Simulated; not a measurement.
# CH6FN3Si: a spread of methods and bases

How do the results and run time of CH6FN3Si respond when the settings are drawn wide?

Computed with an electronic-structure code, Gaussian basis. Level: the settings change from run to run.

### Step 1. The geometry

The structure was relaxed beforehand with PBE0-D4 in a triple-zeta def2 set.

SMILES `N[SiH2]/N=C(/N)F`, 12 atoms, charge 0, spin multiplicity 1.

Atoms are counted from 1 here; the program's logs count them from 0.

Bond lengths: N1–Si2 1.713 Å, N1–H7 1.008 Å, N1–H8 1.007 Å, Si2–N3 1.723 Å, Si2–H9 1.487 Å, Si2–H10 1.484 Å, N3–C4 1.242 Å, C4–N5 1.351 Å, C4–F6 1.360 Å, N5–H11 1.003 Å, N5–H12 1.003 Å. Angles: Si2–N1–H7 119.9°, Si2–N1–H8 119.3°, H7–N1–H8 110.7°, N1–Si2–N3 113.8°, N1–Si2–H9 106.0°, N1–Si2–H10 107.6°, N3–Si2–H9 112.1°, N3–Si2–H10 106.1°, H9–Si2–H10 111.3°, Si2–N3–C4 132.5°, N3–C4–N5 127.5°, N3–C4–F6 124.1°, N5–C4–F6 108.4°, C4–N5–H11 119.4°, C4–N5–H12 117.1°, H11–N5–H12 119.0°.

As a file:

```mol
CH6FN3Si
  3D, bonds by distance, orders not assigned

 12 11  0  0  0  0  0  0  0  0999 V2000
    1.5334   -1.3570   -1.5526 N   0  0
    0.7139   -1.2066   -0.0556 Si  0  0
   -0.4835    0.0326   -0.0403 N   0  0
   -0.7404    0.9414    0.7661 C   0  0
   -1.6723    1.9111    0.6414 N   0  0
   -0.0772    1.1301    1.9383 F   0  0
    1.0226   -1.6154   -2.3818 H   0  0
    2.2738   -0.7120   -1.7769 H   0  0
    1.7674   -0.9778    0.9680 H   0  0
   -0.0082   -2.4796    0.1907 H   0  0
   -1.9178    2.4638    1.4418 H   0  0
   -2.3350    1.8141   -0.1053 H   0  0
  1  2  8  0
  2  3  8  0
  3  4  8  0
  4  5  8  0
  4  6  8  0
  1  7  8  0
  1  8  8  0
  2  9  8  0
  2 10  8  0
  5 11  8  0
  5 12  8  0
M  END
```

### Step 2. B3LYP/def2-TZVPP

This run has D3(BJ) with three-body dispersion, the search for lower states set to light.

in.yaml reads:

```yaml
crystal:
  periodic: [false, false, false]
  atoms:
    - {symbol: N, position_ang: [1.533360, -1.356973, -1.552593]}
    - {symbol: Si, position_ang: [0.713911, -1.206640, -0.055553]}
    - {symbol: N, position_ang: [-0.483519, 0.032614, -0.040258]}
    - {symbol: C, position_ang: [-0.740387, 0.941405, 0.766093]}
    - {symbol: N, position_ang: [-1.672298, 1.911054, 0.641382]}
    - {symbol: F, position_ang: [-0.077155, 1.130115, 1.938327]}
    - {symbol: H, position_ang: [1.022643, -1.615403, -2.381765]}
    - {symbol: H, position_ang: [2.273845, -0.711958, -1.776914]}
    - {symbol: H, position_ang: [1.767422, -0.977821, 0.968043]}
    - {symbol: H, position_ang: [-0.008154, -2.479585, 0.190712]}
    - {symbol: H, position_ang: [-1.917792, 2.463849, 1.441830]}
    - {symbol: H, position_ang: [-2.334978, 1.814141, -0.105305]}
basis:
  gaussian: {orbitals: def2-TZVPP}
hamiltonian: {xc: {name: B3LYP}, dispersion: d3bjatm}
scf: {lower_state_search: light}
output: {forces: true}
```

Command:

```bash
$ dft run in.yaml --threads 4 --pin off --events-out ev --progress --plain --max-ram 10444MiB
```

Output (excerpt; [...] marks lines left out):

```text
Functional definition: B3LYP
  name "B3LYP"
  cite "Stephens, Devlin, Chabalowski & Frisch, J. Phys. Chem. 98, 11623 (1994) doi:10.1021/j100096a001"
  cite "Becke, Phys. Rev. A 38, 3098 (1988) doi:10.1103/PhysRevA.38.3098"
  cite "Lee, Yang & Parr, Phys. Rev. B 37, 785 (1988) doi:10.1103/PhysRevB.37.785"
  cite "Vosko, Wilk & Nusair, Can. J. Phys. 58, 1200 (1980) doi:10.1139/p80-159"
[...]
1446 factors; their error is unknown
[...]
mean field -16205.41598517 eV, -595.5380530295 hartree, gradient 2.4e-5 eV, S^2 0.000000; 0 other end points of the search recorded, 0 dependent functions left out
[...]
reference -16205.41626464 eV, -595.5380632998 hartree; 28, 28 occupied and 253, 253 virtual orbitals, 1446 factors
Total energy: -16205.83755264 eV, -595.5535453484 hartree
Atom 0 at     1.533360    -1.356973    -1.552593 Å, force     0.036747    -0.003243    -0.067426 eV/Å
Atom 1 at     0.713911    -1.206640    -0.055553 Å, force     0.025977    -0.158868     0.174443 eV/Å
Atom 2 at    -0.483519     0.032614    -0.040258 Å, force     0.013277    -0.049076    -0.045275 eV/Å
Atom 3 at    -0.740387     0.941405     0.766093 Å, force    -0.112610    -0.118816    -0.309270 eV/Å
Atom 4 at    -1.672298     1.911054     0.641382 Å, force    -0.172426     0.176981    -0.028622 eV/Å
Atom 5 at    -0.077155     1.130115     1.938327 Å, force     0.246310     0.051764     0.415795 eV/Å
Atom 6 at     1.022643    -1.615403    -2.381765 Å, force     0.014556     0.002520    -0.026128 eV/Å
Atom 7 at     2.273845    -0.711958    -1.776914 Å, force     0.012733    -0.004407    -0.029192 eV/Å
Atom 8 at     1.767422    -0.977821     0.968043 Å, force    -0.075043    -0.015449    -0.070337 eV/Å
Atom 9 at    -0.008154    -2.479585     0.190712 Å, force     0.052199     0.083511    -0.013123 eV/Å
Atom 10 at    -1.917792     2.463849     1.441830 Å, force    -0.022800     0.016602    -0.004410 eV/Å
Atom 11 at    -2.334978     1.814141    -0.105305 Å, force    -0.018920     0.018481     0.003546 eV/Å
Dipole moment:    -0.428283     0.511474    -0.150289 e Å
```

Run time: 2.1 s. Hardware: 4 threads of AMD EPYC 9R45, shared host; peak memory 0.83 GiB.

Largest force 0.486 eV/Å, dipole 3.28 D.

### Step 3. wB97X/pcseg-2

Set apart from the defaults: a point charge of 2.00 e beside it.

in.yaml, as its differences from that of step 2:

```diff
@@ -16,5 +16,3 @@
 basis:
-  gaussian: {orbitals: def2-TZVPP}
-hamiltonian: {xc: {name: B3LYP}, dispersion: d3bjatm}
-scf: {lower_state_search: light}
-output: {forces: true}
+  gaussian: {orbitals: pcseg-2, point_charges: [{charge: 2.00, position_ang: [5.146, 0.140, -0.985]}]}
+hamiltonian: {xc: {name: wB97X}}
```

Launched as before.

Output (excerpt; [...] marks lines left out):

```text
Functional definition: wB97X
  name "wB97X"
  cite "Chai & Head-Gordon, J. Chem. Phys. 128, 084106 (2008) doi:10.1063/1.2834918"
  cite "Becke, J. Chem. Phys. 107, 8554 (1997) doi:10.1063/1.475007"
[...]
  # The coefficients of nought are those of the uniform gas.
[...]
      + exact_x_lr(omega)
[...]
      + integral(e_c_pw_opposite_spin*poly(b97_u_opposite, 1, cos1, cos2, cos3, cos4))
1341 factors; their error is unknown
327 factors; integrals over basis functions are off by at most 8.2e-6 eV
[...]
mean field -16203.08485043 eV, -595.4523854080 hartree, gradient 8.8e-5 eV, S^2 0.000000; 0 other end points of the search recorded, 0 dependent functions left out
reference -16203.08480868 eV, -595.4523838735 hartree; 28, 28 occupied and 240, 240 virtual orbitals, 1341 factors
Total energy: -16203.08480868 eV, -595.4523838735 hartree
```

Run time: 2.9 s. Hardware: 4 threads of AMD EPYC 9R45, shared host; peak memory 0.67 GiB.

### Step 4. r2SCANh/6-31G

Set apart from the defaults: density fitting with cc-pVTZ-jkfit, the search for lower states set to light.

in.yaml, as its differences from that of step 3:

```diff
@@ -16,3 +16,4 @@
 basis:
-  gaussian: {orbitals: pcseg-2, point_charges: [{charge: 2.00, position_ang: [5.146, 0.140, -0.985]}]}
-hamiltonian: {xc: {name: wB97X}}
+  gaussian: {orbitals: 6-31G, fitting: {mean_field: cc-pVTZ-jkfit}}
+hamiltonian: {xc: {name: r2SCANh}}
+scf: {lower_state_search: light}
```

The command is unchanged.

Output (excerpt; [...] marks lines left out):

```text
Functional definition: r2SCANh
  name "r2SCANh"
  cite "Bursch, Neugebauer, Ehlert & Grimme, J. Chem. Phys. 156, 134105 (2022) doi:10.1063/5.0086040"
  cite "Furness, Kaplan, Ning, Perdew & Sun, J. Phys. Chem. Lett. 11, 8208 (2020) doi:10.1021/acs.jpclett.0c02405"
  cite "Furness, Kaplan, Ning, Perdew & Sun, J. Phys. Chem. Lett. 11, 9248 (2020) doi:10.1021/acs.jpclett.0c03077"
  parent r2scan
[...]
696 factors; integrals over basis functions are off by at most 4.9e-3 eV
[...]
mean field -16190.66038393 eV, -594.9957946856 hartree, gradient 5.6e-5 eV, S^2 0.000000; 0 other end points of the search recorded, 0 dependent functions left out
reference -16190.66039218 eV, -594.9957949887 hartree; 28, 28 occupied and 42, 42 virtual orbitals, 696 factors
Total energy: -16190.66039218 eV, -594.9957949887 hartree
```

Run time: 0.6 s. Hardware: 4 threads of AMD EPYC 9R45, shared host.

### Step 5. SPW92/cc-pVTZ

Options: a grid of angular degree 11, a point charge of 2.00 e beside it.

in.yaml, as its differences from that of step 4:

```diff
@@ -16,4 +16,3 @@
 basis:
-  gaussian: {orbitals: 6-31G, fitting: {mean_field: cc-pVTZ-jkfit}}
-hamiltonian: {xc: {name: r2SCANh}}
-scf: {lower_state_search: light}
+  gaussian: {orbitals: cc-pVTZ, final_grid: {core_spheres: 5, valence_spheres: 4, degree: 11}, point_charges: [{charge: 2.00, position_ang: [5.054, -0.769, 0.656]}]}
+hamiltonian: {xc: {name: SPW92}}
```

Same command.

Output:

```text
Functional definition: SPW92
  name "SPW92"
  cite "Dirac, Proc. Camb. Phil. Soc. 26, 376 (1930) doi:10.1017/S0305004100016108"
  cite "Slater, Phys. Rev. 81, 385 (1951) doi:10.1103/PhysRev.81.385"
  cite "Perdew & Wang, Phys. Rev. B 45, 13244 (1992) doi:10.1103/PhysRevB.45.13244"
  exchange = slater_x
  correlation = pw_c
1470 factors; their error is unknown
mean field evaluation 1: about -16090.1991 eV, gradient 1.1e2 eV
mean field evaluation 2: about -16014.5497 eV, gradient 1.9e2 eV
mean field evaluation 4: about -16108.5664 eV, gradient 3.1e1 eV
mean field evaluation 8: about -16110.2670 eV, gradient 3.3e-1 eV
mean field evaluation 16: about -16110.2695 eV, gradient 5.9e-3 eV
mean field -16110.26946067 eV, -592.0414827467 hartree, gradient 3.0e-5 eV, S^2 0.000000; 0 other end points of the search recorded, 0 dependent functions left out
reference -16110.26949559 eV, -592.0414840300 hartree; 28, 28 occupied and 240, 240 virtual orbitals, 1470 factors
Total energy: -16110.26949559 eV, -592.0414840300 hartree
```

Wall time 0.5 s (4 threads of AMD EPYC 9R45, shared host).

### Step 6. wB97M-V/cc-pVTZ-DK

This run has unrestricted orbitals.

in.yaml, as its differences from that of step 5:

```diff
@@ -16,3 +16,5 @@
 basis:
-  gaussian: {orbitals: cc-pVTZ, final_grid: {core_spheres: 5, valence_spheres: 4, degree: 11}, point_charges: [{charge: 2.00, position_ang: [5.054, -0.769, 0.656]}]}
-hamiltonian: {xc: {name: SPW92}}
+  gaussian: {orbitals: cc-pVTZ-DK}
+magnetization: {spin_polarized: true, initial_magnetization: 0}
+hamiltonian: {xc: {name: wB97M-V}}
+output: {forces: true}
```

Same command.

Output (excerpt; [...] marks lines left out):

```text
Functional definition: wB97M-V
  name "wB97M-V"
  cite "Mardirossian & Head-Gordon, J. Chem. Phys. 144, 214110 (2016) doi:10.1063/1.4952647"
  cite "Becke, J. Chem. Phys. 107, 8554 (1997) doi:10.1063/1.475007"
  cite "Vydrov & Van Voorhis, J. Chem. Phys. 133, 244103 (2010) doi:10.1063/1.3521275"
  # Of w^i u^j: cxij and so on, Table III.
[...]
  gx(w, u) = 1 - cx + cx01*u + cx10*w
  gss(w, u) = css00 + css04*u^4 + css10*w + css20*w^2 + css43*w^4*u^3
  gos(w, u) = cos00 + cos10*w + (cos20 + cos21*u)*w^2 + (cos60 + cos61*u)*w^6
[...]
      + integral(e_c_pw_mod_opposite_spin*gos(b97_w_opposite, b97_u_opposite)) + vv10(b, c)
1490 factors; their error is unknown
325 factors; integrals over basis functions are off by at most 1.0e-5 eV
[...]
Atom 2 at    -0.483519     0.032614    -0.040258 Å, force    -0.169812     0.148000    -0.045688 eV/Å
Atom 3 at    -0.740387     0.941405     0.766093 Å, force     0.075897    -0.146815    -0.071674 eV/Å
Atom 4 at    -1.672298     1.911054     0.641382 Å, force    -0.199487     0.222174    -0.039333 eV/Å
Atom 5 at    -0.077155     1.130115     1.938327 Å, force     0.085696    -0.009571     0.117002 eV/Å
Atom 6 at     1.022643    -1.615403    -2.381765 Å, force     0.012701     0.020131     0.014787 eV/Å
Atom 7 at     2.273845    -0.711958    -1.776914 Å, force    -0.023115    -0.008528    -0.007356 eV/Å
Atom 8 at     1.767422    -0.977821     0.968043 Å, force    -0.071134    -0.008770    -0.064696 eV/Å
Atom 9 at    -0.008154    -2.479585     0.190712 Å, force     0.060885     0.090114    -0.014647 eV/Å
Atom 10 at    -1.917792     2.463849     1.441830 Å, force     0.017338    -0.042528    -0.023808 eV/Å
Atom 11 at    -2.334978     1.814141    -0.105305 Å, force     0.027762    -0.011087     0.036659 eV/Å
Dipole moment:    -0.421636     0.521472    -0.146202 e Å
```

Wall time 7 s (4 threads of AMD EPYC 9R45, shared host); peak memory 1.3 GiB.

Largest force 0.358 eV/Å, dipole 3.30 D, ⟨S²⟩ 0.000.

### Step 7. HSE06/def2-mTZVP

Options: finite nuclei, a point charge of -1.00 e beside it, D3(BJ) dispersion.

in.yaml, as its differences from that of step 6:

```diff
@@ -16,5 +16,3 @@
 basis:
-  gaussian: {orbitals: cc-pVTZ-DK}
-magnetization: {spin_polarized: true, initial_magnetization: 0}
-hamiltonian: {xc: {name: wB97M-V}}
-output: {forces: true}
+  gaussian: {orbitals: def2-mTZVP, nuclear_model: gaussian, point_charges: [{charge: -1.00, position_ang: [6.022, 0.486, -0.969]}]}
+hamiltonian: {xc: {name: HSE06}, dispersion: d3bj}
```

Launched as before.

Output (excerpt; [...] marks lines left out):

```text
Functional definition: HSE06
  name "HSE06"
  cite "Heyd, Scuseria & Ernzerhof, J. Chem. Phys. 118, 8207 (2003) doi:10.1063/1.1564060"
  cite "Krukau, Vydrov, Izmaylov & Scuseria, J. Chem. Phys. 125, 224106 (2006) doi:10.1063/1.2404663"
  cite "Heyd & Scuseria, J. Chem. Phys. 120, 7274 (2004) doi:10.1063/1.1668634"
  cite "Ernzerhof & Perdew, J. Chem. Phys. 109, 3313 (1998) doi:10.1063/1.476928"
  cite "Perdew, Burke & Ernzerhof, Phys. Rev. Lett. 77, 3865 (1996) doi:10.1103/PhysRevLett.77.3865"
  parent pbe
[...]
  # The whole range is PBE's own exchange, as in plane waves. The composition of these papers is wPBEh.
[...]
1228 factors; their error is unknown
139 factors; integrals over basis functions are off by at most 2.9e-7 eV
[...]
mean field -16190.70343428 eV, -594.9973767568 hartree, gradient 5.5e-5 eV, S^2 0.000000; 0 other end points of the search recorded, 0 dependent functions left out
reference -16190.70347651 eV, -594.9973783086 hartree; 28, 28 occupied and 107, 107 virtual orbitals, 1228 factors
Total energy: -16190.86459612 eV, -595.0032993453 hartree
```

Run time: 0.75 s. Hardware: 4 threads of AMD EPYC 9R45, shared host.

### Step 8. r2SCAN0/cc-pVTZ-DK

Options: D4 dispersion.

in.yaml, as its differences from that of step 7:

```diff
@@ -16,3 +16,3 @@
 basis:
-  gaussian: {orbitals: def2-mTZVP, nuclear_model: gaussian, point_charges: [{charge: -1.00, position_ang: [6.022, 0.486, -0.969]}]}
-hamiltonian: {xc: {name: HSE06}, dispersion: d3bj}
+  gaussian: {orbitals: cc-pVTZ-DK}
+hamiltonian: {xc: {name: r2SCAN0}, dispersion: d4}
```

Launched as before.

Output (excerpt; [...] marks lines left out):

```text
Functional definition: r2SCAN0
  name "r2SCAN0"
  cite "Bursch, Neugebauer, Ehlert & Grimme, J. Chem. Phys. 156, 134105 (2022) doi:10.1063/5.0086040"
  cite "Furness, Kaplan, Ning, Perdew & Sun, J. Phys. Chem. Lett. 11, 8208 (2020) doi:10.1021/acs.jpclett.0c02405"
  cite "Furness, Kaplan, Ning, Perdew & Sun, J. Phys. Chem. Lett. 11, 9248 (2020) doi:10.1021/acs.jpclett.0c03077"
  parent r2scan
[...]
1499 factors; their error is unknown
[...]
mean field -16219.84703419 eV, -596.0683842992 hartree, gradient 2.7e-5 eV, S^2 0.000000; 0 other end points of the search recorded, 0 dependent functions left out
reference -16219.84704431 eV, -596.0683846712 hartree; 28, 28 occupied and 240, 240 virtual orbitals, 1499 factors
Total energy: -16219.91874894 eV, -596.0710197677 hartree
Relativity: scalar
```

It took 2.1 s on 4 threads of AMD EPYC 9R45, shared host; peak memory 0.6 GiB.

### Step 9. B97/def2-SVP

Set apart from the defaults: a grid of angular degree 47.

in.yaml, as its differences from that of step 8:

```diff
@@ -16,3 +16,3 @@
 basis:
-  gaussian: {orbitals: cc-pVTZ-DK}
-hamiltonian: {xc: {name: r2SCAN0}, dispersion: d4}
+  gaussian: {orbitals: def2-SVP, final_grid: {core_spheres: 20, valence_spheres: 16, degree: 47}}
+hamiltonian: {xc: {name: B97}}
```

Launched as before.

Output (excerpt; [...] marks lines left out):

```text
Functional definition: B97
  name "B97"
  cite "Becke, J. Chem. Phys. 107, 8554 (1997) doi:10.1063/1.475007"
[...]
      + integral(e_c_pw_opposite_spin*poly(b97_u_opposite, cos0, cos1, cos2))
1366 factors; their error is unknown
[...]
mean field -16187.98390446 eV, -594.8974358793 hartree, gradient 2.6e-5 eV, S^2 0.000000; 0 other end points of the search recorded, 0 dependent functions left out
reference -16187.98392808 eV, -594.8974367473 hartree; 28, 28 occupied and 90, 90 virtual orbitals, 1366 factors
Total energy: -16187.98392808 eV, -594.8974367473 hartree
```

Run time: 0.85 s. Hardware: 4 threads of AMD EPYC 9R45, shared host.

### Step 10. SPW92/aug-cc-pVDZ

in.yaml, as its differences from that of step 9:

```diff
@@ -16,3 +16,3 @@
 basis:
-  gaussian: {orbitals: def2-SVP, final_grid: {core_spheres: 20, valence_spheres: 16, degree: 47}}
-hamiltonian: {xc: {name: B97}}
+  gaussian: {orbitals: aug-cc-pVDZ}
+hamiltonian: {xc: {name: SPW92}}
```

Launched as before.

Output:

```text
Functional definition: SPW92
  name "SPW92"
  cite "Dirac, Proc. Camb. Phil. Soc. 26, 376 (1930) doi:10.1017/S0305004100016108"
  cite "Slater, Phys. Rev. 81, 385 (1951) doi:10.1103/PhysRev.81.385"
  cite "Perdew & Wang, Phys. Rev. B 45, 13244 (1992) doi:10.1103/PhysRevB.45.13244"
  exchange = slater_x
  correlation = pw_c
1825 factors; their error is unknown
mean field evaluation 1: about -16082.9453 eV, gradient 1.1e2 eV
mean field evaluation 2: about -15962.6899 eV, gradient 2.1e2 eV
mean field evaluation 4: about -16104.2588 eV, gradient 3.2e1 eV
mean field evaluation 8: about -16106.2058 eV, gradient 4.7e-1 eV
mean field evaluation 16: about -16106.1372 eV, gradient 2.7e-3 eV
mean field -16106.13719531 eV, -591.8896247957 hartree, gradient 5.0e-5 eV, S^2 0.000000; 0 other end points of the search recorded, 0 dependent functions left out
reference -16106.13728076 eV, -591.8896279360 hartree; 28, 28 occupied and 168, 168 virtual orbitals, 1825 factors
Total energy: -16106.13728076 eV, -591.8896279360 hartree
```

Run time: 0.65 s. Hardware: 4 threads of AMD EPYC 9R45, shared host.

### Step 11. All runs side by side

```
             level  charge  multiplicity               geometry  functions  energy (eV)    time
  B3LYP/def2-TZVPP       0             1                relaxed        281   -16205.838   2.1 s
     wB97X/pcseg-2       0             1  relaxed, point charge        268   -16203.085   2.9 s
     r2SCANh/6-31G       0             1                relaxed         70   -16190.660   0.6 s
     SPW92/cc-pVTZ       0             1  relaxed, point charge        268   -16110.269   0.5 s
wB97M-V/cc-pVTZ-DK       0             1                relaxed        268   -16222.437     7 s
  HSE06/def2-mTZVP       0             1  relaxed, point charge        135   -16190.865  0.75 s
r2SCAN0/cc-pVTZ-DK       0             1                relaxed        268   -16219.919   2.1 s
      B97/def2-SVP       0             1                relaxed        118   -16187.984  0.85 s
 SPW92/aug-cc-pVDZ       0             1                relaxed        196   -16106.137  0.65 s
```

### Step 12. Outcome

| quantity | value |
| --- | --- |
| runs | 9 |
| quickest | SPW92/cc-pVTZ, 0.5 s |
| slowest | wB97M-V/cc-pVTZ-DK, 7 s |
| spread of total energies, same state and geometry | 116.3 eV |
| dipole, same state and geometry | 3.28 to 3.30 D |

**Reading.** wB97M-V/cc-pVTZ-DK took 14 times as long as SPW92/cc-pVTZ. The jobs differ in tasks and options as well as level. The totals spread over 116 eV; they can't be compared across methods or bases. Some of these runs are scalar-relativistic and others not, which shifts the totals of all-electron atoms past neon by several eV an atom and more; core potentials, where a basis has them, take the core out of the total altogether. At the PBE0-D4/def2-TZVP geometry and in the same state, the sound runs without point charges leave forces up to 0.49 eV/Å (B3LYP/def2-TZVPP).
